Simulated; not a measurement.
# CH8O2Si2: a spread of methods and bases

How do the results and run time of CH8O2Si2 respond when the settings are drawn wide?

Program: an electronic-structure code, Gaussian basis. Level of theory: the settings change from run to run. These are calculated values, not measurements.

**1. The molecule**

The geometry comes from an earlier relaxation with PBE0-D4 in a triple-zeta def2 set; it is a stationary point, not always the lowest conformer.

SMILES `CO[SiH2][SiH2]O`, 13 atoms, charge 0, spin multiplicity 1.

Atoms are counted from 1 here; the program's logs count them from 0.

Bond lengths: C1–O2 1.411 Å, C1–H6 1.091 Å, C1–H7 1.096 Å, C1–H8 1.096 Å, O2–Si3 1.660 Å, Si3–Si4 2.353 Å, Si3–H9 1.493 Å, Si3–H10 1.493 Å, Si4–O5 1.652 Å, Si4–H11 1.489 Å, Si4–H12 1.488 Å, O5–H13 0.962 Å. Angles: O2–C1–H6 108.5°, O2–C1–H7 111.2°, O2–C1–H8 111.2°, H6–C1–H7 108.6°, H6–C1–H8 108.6°, H7–C1–H8 108.7°, C1–O2–Si3 122.7°, O2–Si3–Si4 99.1°, O2–Si3–H9 110.0°, O2–Si3–H10 110.1°, Si4–Si3–H9 115.4°, Si4–Si3–H10 115.5°, H9–Si3–H10 106.6°, Si3–Si4–O5 104.1°, Si3–Si4–H11 112.2°, Si3–Si4–H12 112.5°, O5–Si4–H11 110.6°, O5–Si4–H12 110.2° and more.

**2. CAM-B3LYP/aug-cc-pVTZ**

Options: the search for lower states set to full.

Input file in.yaml:

```yaml
crystal:
  periodic: [false, false, false]
  atoms:
    - {symbol: C, position_ang: [-0.976935, 1.535653, -1.341839]}
    - {symbol: O, position_ang: [-0.144993, 0.679266, -0.589613]}
    - {symbol: Si, position_ang: [-0.743945, -0.479697, 0.437571]}
    - {symbol: Si, position_ang: [1.289140, -1.377719, 1.211542]}
    - {symbol: O, position_ang: [2.441756, -0.545094, 0.370275]}
    - {symbol: H, position_ang: [-0.344565, 2.201509, -1.931180]}
    - {symbol: H, position_ang: [-1.612865, 2.144197, -0.689209]}
    - {symbol: H, position_ang: [-1.617583, 0.966407, -2.024650]}
    - {symbol: H, position_ang: [-1.616768, -1.428334, -0.316366]}
    - {symbol: H, position_ang: [-1.603858, 0.154988, 1.480456]}
    - {symbol: H, position_ang: [1.467913, -1.182173, 2.676288]}
    - {symbol: H, position_ang: [1.407552, -2.835660, 0.939075]}
    - {symbol: H, position_ang: [2.075652, 0.131859, -0.207549]}
basis:
  gaussian: {orbitals: aug-cc-pVTZ}
hamiltonian: {xc: {name: CAM-B3LYP}}
scf: {lower_state_search: full}
```

Command:

```
> dft run in.yaml --threads 4 --pin off --events-out ev --progress --plain --max-ram 10444MiB
```

The log of the run:

```text
Functional definition: CAM-B3LYP
  name "CAM-B3LYP"
  cite "Yanai, Tew & Handy, Chem. Phys. Lett. 393, 51 (2004) doi:10.1016/j.cplett.2004.06.011"
  cite "Iikura, Tsuneda, Yanai & Hirao, J. Chem. Phys. 115, 3540 (2001) doi:10.1063/1.1383587"
  cite "Becke, Phys. Rev. A 38, 3098 (1988) doi:10.1103/PhysRevA.38.3098"
  cite "Lee, Yang & Parr, Phys. Rev. B 37, 785 (1988) doi:10.1103/PhysRevB.37.785"
  cite "Vosko, Wilk & Nusair, Can. J. Phys. 58, 1200 (1980) doi:10.1139/p80-159"
  parameter alpha = 0.19
  parameter beta = 0.46
  parameter omega = 0.33/bohr
  parameter ac = 0.81
  # Exact exchange under (alpha + beta erf(omega r))/r, Becke's under what is left of 1/r.
  exchange = (1 - alpha - beta)*b88_x + beta*b88_x_sr(omega) + alpha*exact_x + beta*exact_x_lr(omega)
  correlation = (1 - ac)*vwn5_c + ac*lyp_c
1839 factors; their error is unknown
706 factors; integrals over basis functions are off by at most 2.0e-5 eV
mean field evaluation 1: about -21011.0168 eV, gradient 7.2e1 eV
mean field evaluation 2: about -21002.7019 eV, gradient 1.0e2 eV
mean field evaluation 4: about -21019.5764 eV, gradient 3.3e0 eV
mean field evaluation 8: about -21019.5952 eV, gradient 7.4e-2 eV
mean field evaluation 16: about -21019.6443 eV, gradient 2.8e-5 eV
mean field -21019.64425929 eV, -772.4576789024 hartree, gradient 2.8e-5 eV, S^2 0.000000; 0 other end points of the search recorded, 0 dependent functions left out
reference -21019.64444374 eV, -772.4576856808 hartree; 29, 29 occupied and 393, 393 virtual orbitals, 1839 factors
Total energy: -21019.64444374 eV, -772.4576856808 hartree
```

Run time: 8 s. Hardware: 4 threads of Intel Xeon Platinum 8488C, shared host; peak memory 1.8 GiB.

**3. CAM-B3LYP/def2-mTZVPP**

This run has unrestricted orbitals, D4 dispersion.

in.yaml, as its differences from that of step 2:

```diff
@@ -17,4 +17,4 @@
 basis:
-  gaussian: {orbitals: aug-cc-pVTZ}
-hamiltonian: {xc: {name: CAM-B3LYP}}
-scf: {lower_state_search: full}
+  gaussian: {orbitals: def2-mTZVPP}
+magnetization: {spin_polarized: true, initial_magnetization: 0}
+hamiltonian: {xc: {name: CAM-B3LYP}, dispersion: d4}
```

Same command.

The log of the run, shortened:

```text
Functional definition: CAM-B3LYP
  name "CAM-B3LYP"
  cite "Yanai, Tew & Handy, Chem. Phys. Lett. 393, 51 (2004) doi:10.1016/j.cplett.2004.06.011"
  cite "Iikura, Tsuneda, Yanai & Hirao, J. Chem. Phys. 115, 3540 (2001) doi:10.1063/1.1383587"
  cite "Becke, Phys. Rev. A 38, 3098 (1988) doi:10.1103/PhysRevA.38.3098"
  cite "Lee, Yang & Parr, Phys. Rev. B 37, 785 (1988) doi:10.1103/PhysRevB.37.785"
  cite "Vosko, Wilk & Nusair, Can. J. Phys. 58, 1200 (1980) doi:10.1139/p80-159"
[...]
  # Exact exchange under (alpha + beta erf(omega r))/r, Becke's under what is left of 1/r.
[...]
1438 factors; their error is unknown
535 factors; integrals over basis functions are off by at most 8.2e-6 eV
[...]
mean field -21019.06539466 eV, -772.4364060197 hartree, gradient 4.6e-5 eV, S^2 0.000000; 0 other end points of the search recorded, 0 dependent functions left out
reference -21019.06554107 eV, -772.4364113999 hartree; 29, 29 occupied and 132, 132 virtual orbitals, 1438 factors
Total energy: -21019.30317707 eV, -772.4451443620 hartree
```

Run time: 2.8 s. Hardware: 4 threads of Intel Xeon Platinum 8488C, shared host; peak memory 0.74 GiB.

⟨S²⟩ 0.000.

**4. PBE0-DH/pcseg-2**

in.yaml, as its differences from that of step 3:

```diff
@@ -17,4 +17,3 @@
 basis:
-  gaussian: {orbitals: def2-mTZVPP}
-magnetization: {spin_polarized: true, initial_magnetization: 0}
-hamiltonian: {xc: {name: CAM-B3LYP}, dispersion: d4}
+  gaussian: {orbitals: pcseg-2}
+hamiltonian: {xc: {name: PBE0-DH}}
```

The command is unchanged.

The log of the run, shortened:

```text
Functional definition: PBE0-DH
  name "PBE0-DH"
  cite "Brémond & Adamo, J. Chem. Phys. 135, 024106 (2011) doi:10.1063/1.3604569"
  cite "Perdew, Burke & Ernzerhof, Phys. Rev. Lett. 77, 3865 (1996) doi:10.1103/PhysRevLett.77.3865"
[...]
1597 factors; integrals over basis functions are off by at most 1.1e-3 eV
[...]
mean field -21004.03611495 eV, -771.8840901774 hartree, gradient 3.5e-6 eV, S^2 0.000000; 0 other end points of the search recorded, 0 dependent functions left out
13 core orbitals not correlated: weight in the atoms' cores, before any rotation towards them, 1.000 or more for the frozen orbitals, at most 0.000 for the correlated occupied ones
reference -21004.03614895 eV, -771.8840914269 hartree; 16, 16 occupied and 241, 241 virtual orbitals, 1597 factors
second order -29.43047665 eV of doubles, -0.00000000 eV of singles
Total energy: -21007.71495853 eV, -772.0192851855 hartree
```

Wall time 4.3 s (4 threads of Intel Xeon Platinum 8488C, shared host); peak memory 0.72 GiB.

**5. B3LYP/cc-pVDZ**

This run has D3(BJ) with three-body dispersion.

in.yaml, as its differences from that of step 4:

```diff
@@ -17,3 +17,3 @@
 basis:
-  gaussian: {orbitals: pcseg-2}
-hamiltonian: {xc: {name: PBE0-DH}}
+  gaussian: {orbitals: cc-pVDZ}
+hamiltonian: {xc: {name: B3LYP}, dispersion: d3bjatm}
```

Same command.

The log of the run, shortened:

```text
Functional definition: B3LYP
  name "B3LYP"
  cite "Stephens, Devlin, Chabalowski & Frisch, J. Phys. Chem. 98, 11623 (1994) doi:10.1021/j100096a001"
  cite "Becke, Phys. Rev. A 38, 3098 (1988) doi:10.1103/PhysRevA.38.3098"
  cite "Lee, Yang & Parr, Phys. Rev. B 37, 785 (1988) doi:10.1103/PhysRevB.37.785"
  cite "Vosko, Wilk & Nusair, Can. J. Phys. 58, 1200 (1980) doi:10.1139/p80-159"
[...]
1095 factors; integrals over basis functions are off by at most 1.1e-3 eV
[...]
mean field -21019.10560328 eV, -772.4378836590 hartree, gradient 4.4e-5 eV, S^2 0.000000; 0 other end points of the search recorded, 0 dependent functions left out
reference -21019.10590563 eV, -772.4378947700 hartree; 29, 29 occupied and 89, 89 virtual orbitals, 1095 factors
Total energy: -21019.59568474 eV, -772.4558938204 hartree
```

It took 1.1 s on 4 threads of Intel Xeon Platinum 8488C, shared host; peak memory 0.51 GiB.

**6. HSE06/aug-cc-pVTZ**

in.yaml, as its differences from that of step 5:

```diff
@@ -17,3 +17,3 @@
 basis:
-  gaussian: {orbitals: cc-pVDZ}
-hamiltonian: {xc: {name: B3LYP}, dispersion: d3bjatm}
+  gaussian: {orbitals: aug-cc-pVTZ}
+hamiltonian: {xc: {name: HSE06}}
```

Same command.

The log of the run, shortened:

```text
Functional definition: HSE06
  name "HSE06"
  cite "Heyd, Scuseria & Ernzerhof, J. Chem. Phys. 118, 8207 (2003) doi:10.1063/1.1564060"
  cite "Krukau, Vydrov, Izmaylov & Scuseria, J. Chem. Phys. 125, 224106 (2006) doi:10.1063/1.2404663"
  cite "Heyd & Scuseria, J. Chem. Phys. 120, 7274 (2004) doi:10.1063/1.1668634"
  cite "Ernzerhof & Perdew, J. Chem. Phys. 109, 3313 (1998) doi:10.1063/1.476928"
  cite "Perdew, Burke & Ernzerhof, Phys. Rev. Lett. 77, 3865 (1996) doi:10.1103/PhysRevLett.77.3865"
  parent pbe
[...]
  # The whole range is PBE's own exchange, as in plane waves. The composition of these papers is wPBEh.
[...]
1855 factors; their error is unknown
176 factors; integrals over basis functions are off by at most 2.0e-6 eV
[...]
mean field -21008.07859664 eV, -772.0326486395 hartree, gradient 2.7e-5 eV, S^2 0.000000; 0 other end points of the search recorded, 0 dependent functions left out
reference -21008.07867172 eV, -772.0326513984 hartree; 29, 29 occupied and 393, 393 virtual orbitals, 1855 factors
Total energy: -21008.07867172 eV, -772.0326513984 hartree
```

Wall time 7.5 s (4 threads of Intel Xeon Platinum 8488C, shared host); peak memory 1.5 GiB.

**7. PBEsol/cc-pVTZ**

in.yaml, as its differences from that of step 6:

```diff
@@ -17,3 +17,4 @@
 basis:
-  gaussian: {orbitals: aug-cc-pVTZ}
-hamiltonian: {xc: {name: HSE06}}
+  gaussian: {orbitals: cc-pVTZ}
+hamiltonian: {xc: {name: PBEsol}}
+output: {forces: true}
```

Launched as before.

The log of the run, shortened:

```text
Functional definition: PBEsol
  name "PBEsol"
  cite "Perdew et al., Phys. Rev. Lett. 100, 136406 (2008) doi:10.1103/PhysRevLett.100.136406"
  cite "Perdew, Burke & Ernzerhof, Phys. Rev. Lett. 77, 3865 (1996) doi:10.1103/PhysRevLett.77.3865"
  parent pbesol
[...]
1528 factors; their error is unknown
[...]
mean field -20958.63850598 eV, -770.2157588193 hartree, gradient 4.3e-5 eV, S^2 0.000000; 0 other end points of the search recorded, 0 dependent functions left out
[...]
reference -20958.63855310 eV, -770.2157605510 hartree; 29, 29 occupied and 241, 241 virtual orbitals, 1528 factors
Total energy: -20958.63855310 eV, -770.2157605510 hartree
Atom 0 at    -0.976935     1.535653    -1.341839 Å, force     0.057891    -0.099904     0.087027 eV/Å
Atom 1 at    -0.144993     0.679266    -0.589613 Å, force     0.455344     0.195126    -0.174420 eV/Å
[...]
Atom 3 at     1.289140    -1.377719     1.211542 Å, force    -0.363060    -0.041272     0.060249 eV/Å
Atom 4 at     2.441756    -0.545094     0.370275 Å, force     0.629663    -0.144246     0.075934 eV/Å
Atom 5 at    -0.344565     2.201509    -1.931180 Å, force     0.184350     0.212721    -0.188370 eV/Å
Atom 6 at    -1.612865     2.144197    -0.689209 Å, force    -0.209861     0.196570     0.186059 eV/Å
Atom 7 at    -1.617583     0.966407    -2.024650 Å, force    -0.211851    -0.159277    -0.217351 eV/Å
Atom 8 at    -1.616768    -1.428334    -0.316366 Å, force    -0.166096    -0.170731    -0.136429 eV/Å
Atom 9 at    -1.603858     0.154988     1.480456 Å, force    -0.163712     0.114759     0.187782 eV/Å
Atom 10 at     1.467913    -1.182173     2.676288 Å, force     0.024192     0.033927     0.265000 eV/Å
Atom 11 at     1.407552    -2.835660     0.939075 Å, force     0.014428    -0.262062    -0.049333 eV/Å
Atom 12 at     2.075652     0.131859    -0.207549 Å, force    -0.289110     0.418791    -0.354850 eV/Å
Dipole moment:    -0.365015     0.241753    -0.200325 e Å
```

It took 2 s on 4 threads of Intel Xeon Platinum 8488C, shared host; peak memory 0.51 GiB.

Largest force 0.650 eV/Å, dipole 2.31 D.

**8. SVWN5/6-31G***

Set apart from the defaults: finite nuclei.

in.yaml, as its differences from that of step 7:

```diff
@@ -17,4 +17,3 @@
 basis:
-  gaussian: {orbitals: cc-pVTZ}
-hamiltonian: {xc: {name: PBEsol}}
-output: {forces: true}
+  gaussian: {orbitals: "6-31G*", nuclear_model: gaussian}
+hamiltonian: {xc: {name: SVWN5}}
```

Same command.

The log of the run:

```text
Functional definition: SVWN5
  name "SVWN5"
  cite "Dirac, Proc. Camb. Phil. Soc. 26, 376 (1930) doi:10.1017/S0305004100016108"
  cite "Slater, Phys. Rev. 81, 385 (1951) doi:10.1103/PhysRev.81.385"
  cite "Vosko, Wilk & Nusair, Can. J. Phys. 58, 1200 (1980) doi:10.1139/p80-159"
  exchange = slater_x
  correlation = vwn5_c
1209 factors; their error is unknown
mean field evaluation 1: about -20903.3894 eV, gradient 7.3e1 eV
mean field evaluation 2: about -20847.0581 eV, gradient 1.8e2 eV
mean field evaluation 4: about -20913.1852 eV, gradient 1.2e1 eV
mean field evaluation 8: about -20913.4770 eV, gradient 3.4e-1 eV
mean field evaluation 16: about -20913.3789 eV, gradient 9.3e-5 eV
mean field -20913.37894059 eV, -768.5525004692 hartree, gradient 1.2e-5 eV, S^2 0.000000; 0 other end points of the search recorded, 0 dependent functions left out
reference -20913.37897688 eV, -768.5525018030 hartree; 29, 29 occupied and 70, 70 virtual orbitals, 1209 factors
Total energy: -20913.37897688 eV, -768.5525018030 hartree
```

Run time: 0.45 s. Hardware: 4 threads of Intel Xeon Platinum 8488C, shared host; peak memory 0.51 GiB.

**9. HF/def2-TZVPD**

Options: multiplicity 3, a point charge of -1.00 e beside it, the search for lower states set to light.

in.yaml, as its differences from that of step 8:

```diff
@@ -17,3 +17,5 @@
 basis:
-  gaussian: {orbitals: "6-31G*", nuclear_model: gaussian}
-hamiltonian: {xc: {name: SVWN5}}
+  gaussian: {orbitals: def2-TZVPD, point_charges: [{charge: -1.00, position_ang: [4.991, 0.169, 0.398]}]}
+magnetization: {spin_polarized: true, initial_magnetization: 2}
+hamiltonian: {xc: {name: HF}}
+scf: {lower_state_search: light}
```

The command is unchanged.

The log of the run:

```text
Functional definition: HF
  name "HF"
  cite "Fock, Z. Phys. 61, 126 (1930) doi:10.1007/BF01340294"
  parent pbe
  exchange = exact_x
  correlation = 0
1756 factors; their error is unknown
mean field evaluation 1: about -20949.0905 eV, gradient 3.3e1 eV
mean field evaluation 2: about -20952.6047 eV, gradient 2.4e1 eV
mean field evaluation 4: about -20954.9975 eV, gradient 1.5e0 eV
mean field evaluation 8: about -20955.0569 eV, gradient 2.2e-1 eV
mean field evaluation 16: about -20955.1920 eV, gradient 2.1e-5 eV
mean field evaluation 32: about -20954.3586 eV, gradient 1.0e0 eV
mean field evaluation 64: about -20954.4755 eV, gradient 7.0e-1 eV
mean field evaluation 96: about -20954.9896 eV, gradient 1.6e-1 eV
mean field -20955.19196005 eV, -770.0891005925 hartree, gradient 4.9e-5 eV, S^2 2.012890; 2 other end points of the search recorded, 0 dependent functions left out
reference -20955.19196005 eV, -770.0891005925 hartree; 30, 28 occupied and 245, 247 virtual orbitals, 1756 factors
Total energy: -20955.19196005 eV, -770.0891005925 hartree
```

It took 24 s on 4 threads of Intel Xeon Platinum 8488C, shared host; peak memory 1.5 GiB.

⟨S²⟩ 2.013.

**10. r2SCAN0/def2-mTZVPP**

Set apart from the defaults: atoms shaken by 0.15 Å.

Input file in.yaml:

```yaml
crystal:
  periodic: [false, false, false]
  atoms:
    - {symbol: C, position_ang: [-1.077280, 1.719161, -1.389736]}
    - {symbol: O, position_ang: [-0.168475, 0.596365, -0.562989]}
    - {symbol: Si, position_ang: [-0.749749, -0.760051, 0.461005]}
    - {symbol: Si, position_ang: [1.407856, -1.350664, 0.851056]}
    - {symbol: O, position_ang: [2.645063, -0.557203, 0.329885]}
    - {symbol: H, position_ang: [-0.508523, 2.402021, -1.763413]}
    - {symbol: H, position_ang: [-1.506469, 2.011581, -0.662114]}
    - {symbol: H, position_ang: [-1.711639, 1.094685, -2.086300]}
    - {symbol: H, position_ang: [-1.563101, -1.266671, -0.258518]}
    - {symbol: H, position_ang: [-1.547049, 0.262158, 1.370435]}
    - {symbol: H, position_ang: [1.830223, -0.930304, 2.383723]}
    - {symbol: H, position_ang: [1.328536, -2.971887, 0.776616]}
    - {symbol: H, position_ang: [2.053875, 0.176038, -0.172050]}
basis:
  gaussian: {orbitals: def2-mTZVPP}
hamiltonian: {xc: {name: r2SCAN0}}
output: {forces: true}
```

The command is unchanged.

The log of the run, shortened:

```text
Functional definition: r2SCAN0
  name "r2SCAN0"
  cite "Bursch, Neugebauer, Ehlert & Grimme, J. Chem. Phys. 156, 134105 (2022) doi:10.1063/5.0086040"
  cite "Furness, Kaplan, Ning, Perdew & Sun, J. Phys. Chem. Lett. 11, 8208 (2020) doi:10.1021/acs.jpclett.0c02405"
  cite "Furness, Kaplan, Ning, Perdew & Sun, J. Phys. Chem. Lett. 11, 9248 (2020) doi:10.1021/acs.jpclett.0c03077"
  parent r2scan
[...]
1486 factors; integrals over basis functions are off by at most 1.4e-3 eV
[...]
mean field -21009.81418519 eV, -772.0964303423 hartree, gradient 3.9e-5 eV, S^2 0.000000; 0 other end points of the search recorded, 0 dependent functions left out
[...]
reference -21009.81419610 eV, -772.0964307431 hartree; 29, 29 occupied and 132, 132 virtual orbitals, 1486 factors
Total energy: -21009.81419610 eV, -772.0964307431 hartree
[...]
Atom 3 at     1.407856    -1.350664     0.851056 Å, force    -1.016042    -4.232069     5.849945 eV/Å
Atom 4 at     2.645063    -0.557203     0.329885 Å, force    -0.516930     4.190728    -4.749323 eV/Å
Atom 5 at    -0.508523     2.402021    -1.763413 Å, force     3.921663     3.589560    -2.652225 eV/Å
Atom 6 at    -1.506469     2.011581    -0.662114 Å, force    -6.435038     4.210022     9.141453 eV/Å
Atom 7 at    -1.711639     1.094685    -2.086300 Å, force     0.906866     1.190463     0.706091 eV/Å
Atom 8 at    -1.563101    -1.266671    -0.258518 Å, force    -6.682457    -5.202941    -5.590681 eV/Å
Atom 9 at    -1.547049     0.262158     1.370435 Å, force     0.531234    -1.677426     0.116161 eV/Å
Atom 10 at     1.830223    -0.930304     2.383723 Å, force    -1.401649    -1.116061    -1.188376 eV/Å
Atom 11 at     1.328536    -2.971887     0.776616 Å, force     0.554124     1.801693    -0.217151 eV/Å
Atom 12 at     2.053875     0.176038    -0.172050 Å, force     2.580106    -1.523751     0.950959 eV/Å
Dipole moment:    -0.618748     0.144678    -0.369999 e Å
```

Wall time 2.8 s (4 threads of Intel Xeon Platinum 8488C, shared host); peak memory 0.51 GiB.

Largest force 12.959 eV/Å, dipole 3.53 D.

**11. All runs side by side**

```csv
level,charge,multiplicity,geometry,functions,energy (eV),time
CAM-B3LYP/aug-cc-pVTZ,0,1,relaxed,422,-21019.644,8 s
CAM-B3LYP/def2-mTZVPP,0,1,relaxed,161,-21019.303,2.8 s
PBE0-DH/pcseg-2,0,1,relaxed,270,-21007.715,4.3 s
B3LYP/cc-pVDZ,0,1,relaxed,118,-21019.596,1.1 s
HSE06/aug-cc-pVTZ,0,1,relaxed,422,-21008.079,7.5 s
PBEsol/cc-pVTZ,0,1,relaxed,270,-20958.639,2 s
SVWN5/6-31G*,0,1,relaxed,99,-20913.379,0.45 s
HF/def2-TZVPD,0,3,"relaxed, point charge",275,-20955.192,24 s
r2SCAN0/def2-mTZVPP,0,1,shaken,161,-21009.814,2.8 s
```

**12. Results**

```
                                         quantity                 value
                                             runs                     9
                                         quickest  SVWN5/6-31G*, 0.45 s
                                          slowest   HF/def2-TZVPD, 24 s
spread of total energies, same state and geometry              106.3 eV
```

What this shows: HF/def2-TZVPD took 52 times as long as SVWN5/6-31G*. The jobs differ in tasks and options as well as level. Total energies at one charge and spin differ by 106 eV between levels, so only differences within one level mean anything. At the PBE0-D4/def2-TZVP geometry and in the same state, the sound runs without point charges leave forces up to 0.65 eV/Å (PBEsol/cc-pVTZ), against 13.0 eV/Å where the atoms were moved.
